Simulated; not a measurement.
# Molecular dynamics of Li$_{7}$B$_{4}$O$_{10}$, charge -1

The input (input.yaml):

```yaml
crystal:
  lattice:
    - [4.829852, -3.589237, 0.0]
    - [4.829852, 3.589237, 0.0]
    - [-1.954629, 0.0, 5.733038]
  atoms:
    - { symbol: Li, position: [0.671776, 0.065387, 0.235219] }
    - { symbol: Li, position: [0.341999, 0.390272, 0.03269] }
    - { symbol: Li, position: [0.065387, 0.671776, 0.735219] }
    - { symbol: Li, position: [0.609728, 0.658001, 0.46731] }
    - { symbol: Li, position: [0.934613, 0.328224, 0.264781] }
    - { symbol: Li, position: [0.658001, 0.609728, 0.96731] }
    - { symbol: Li, position: [0.328224, 0.934613, 0.764781] }
    - { symbol: B, position: [0.055239, 0.75269, 0.341164] }
    - { symbol: B, position: [0.75269, 0.055239, 0.841164] }
    - { symbol: B, position: [0.24731, 0.944761, 0.158836] }
    - { symbol: B, position: [0.944761, 0.24731, 0.658836] }
    - { symbol: O, position: [0.324795, 0.147776, 0.215141] }
    - { symbol: O, position: [0.147776, 0.324795, 0.715141] }
    - { symbol: O, position: [0.263212, 0.664567, 0.480987] }
    - { symbol: O, position: [0.045367, 0.954633, 0.25] }
    - { symbol: O, position: [0.664567, 0.263212, 0.980987] }
    - { symbol: O, position: [0.335433, 0.736788, 0.019013] }
    - { symbol: O, position: [0.954633, 0.045367, 0.75] }
    - { symbol: O, position: [0.736788, 0.335433, 0.519013] }
    - { symbol: O, position: [0.852224, 0.675205, 0.284859] }
    - { symbol: O, position: [0.675205, 0.852224, 0.784859] }
total_charge: -1
basis:
  ecutwfc: 420.0
kpoints:
  mp_grid: { grid: [2, 2, 2] }
hamiltonian:
  xc: pbe
scf:
  occupations: { method: fermi_dirac, width: 0.05 }
  lower_state_search: "off"
md:
  timestep: 1
  n_steps: 120
  ensemble: nvt_langevin
  temperature: 700.0
  initial_velocities: maxwell_boltzmann
  seed: 121747
  friction: 0.005
```

Command:

```bash
$ dft run input.yaml --threads 1 --pin off --max-ram 3072MiB --backend cpu --events-out ev --progress --plain --runs-dir out
```

It starts from an unrelaxed structure (largest force component 1.06 eV/Å).

Output, in part (step lines):

```
md step     0: t =     0.00 fs  T =   666.7 K  F+E_penalty+E_count = -7748.31803279 eV  E_kin = 1.809640 eV  (10 SCF iters)
md step     1: t =     1.00 fs  T =   669.7 K  F+E_penalty+E_count = -7748.34475143 eV  E_kin = 1.817834 eV  (8 SCF iters)
md step     2: t =     2.00 fs  T =   680.8 K  F+E_penalty+E_count = -7748.34082087 eV  E_kin = 1.847887 eV  (8 SCF iters)
md step     3: t =     3.00 fs  T =   678.9 K  F+E_penalty+E_count = -7748.30996909 eV  E_kin = 1.842874 eV  (8 SCF iters)
md step     4: t =     4.00 fs  T =   685.9 K  F+E_penalty+E_count = -7748.25607456 eV  E_kin = 1.861718 eV  (8 SCF iters)
md step     5: t =     5.00 fs  T =   650.3 K  F+E_penalty+E_count = -7748.18399914 eV  E_kin = 1.765170 eV  (6 SCF iters)
md step     6: t =     6.00 fs  T =   612.4 K  F+E_penalty+E_count = -7748.10166230 eV  E_kin = 1.662389 eV  (5 SCF iters)
md step     7: t =     7.00 fs  T =   591.0 K  F+E_penalty+E_count = -7748.01928028 eV  E_kin = 1.604212 eV  (6 SCF iters)
[... lines left out ...]
md step   120: t =   120.00 fs  T =   619.6 K  F+E_penalty+E_count = -7747.63286477 eV  E_kin = 1.681921 eV  (8 SCF iters)
```

The steps, from the saved trajectory:

```tsv
time (fs)	T (K)	potential energy less start (eV)
0.0	667	0.000
4.0	686	0.062
8.0	570	0.375
12.0	566	0.595
16.0	553	0.696
20.0	454	0.827
24.0	494	0.879
28.0	478	0.824
32.0	371	1.121
36.0	366	1.230
40.0	523	0.866
44.0	471	0.959
48.0	459	1.106
52.0	493	1.072
56.0	541	0.947
60.0	623	0.716
64.0	802	0.343
68.0	774	0.339
72.0	565	0.781
76.0	507	1.014
80.0	499	0.959
84.0	466	1.124
88.0	492	1.034
92.0	605	0.763
96.0	609	0.794
100.0	566	0.971
104.0	530	1.007
108.0	561	0.933
112.0	521	0.974
116.0	537	0.825
120.0	620	0.685
```

The run went to its last step. The mean temperature of the second half is 18 % below the set value. A run of 0.12 ps of so small a system gives no equilibrium averages. Limits of this set-up: coarse k mesh, charged cell in a uniform background, uncorrected.

Mean squared displacements from the first frame to the last, about the centre of mass: Li 0.16 Å², B 0.02 Å², O 0.06 Å².

Last frame:

```xyz
21
Lattice="4.8299 -3.5892 0.0000 4.8299 3.5892 0.0000 -1.9546 0.0000 5.7330" Properties=species:S:1:pos:R:3
Li 3.031 -1.639 1.739
Li 3.414 0.075 0.067
Li 2.433 1.993 3.831
Li 5.117 0.230 2.824
Li 5.319 -2.138 1.897
Li 4.322 -0.044 5.638
Li 4.655 2.487 4.238
B 3.270 2.666 1.841
B 2.203 -2.312 4.960
B 5.443 2.730 0.688
B 4.422 -2.320 3.863
O 1.845 -0.409 0.997
O 0.850 0.739 3.879
O 3.834 1.640 2.582
O 4.291 3.460 1.293
O 2.707 -1.408 5.859
O 5.086 1.659 -0.021
O 3.285 -3.078 4.317
O 4.010 -1.177 3.208
O 6.789 -0.620 1.784
O 5.785 1.084 4.501
```

Time of the run: 7.8 min on 1 thread of Arm Neoverse V2, on a shared host, peak memory 0.52 GiB.
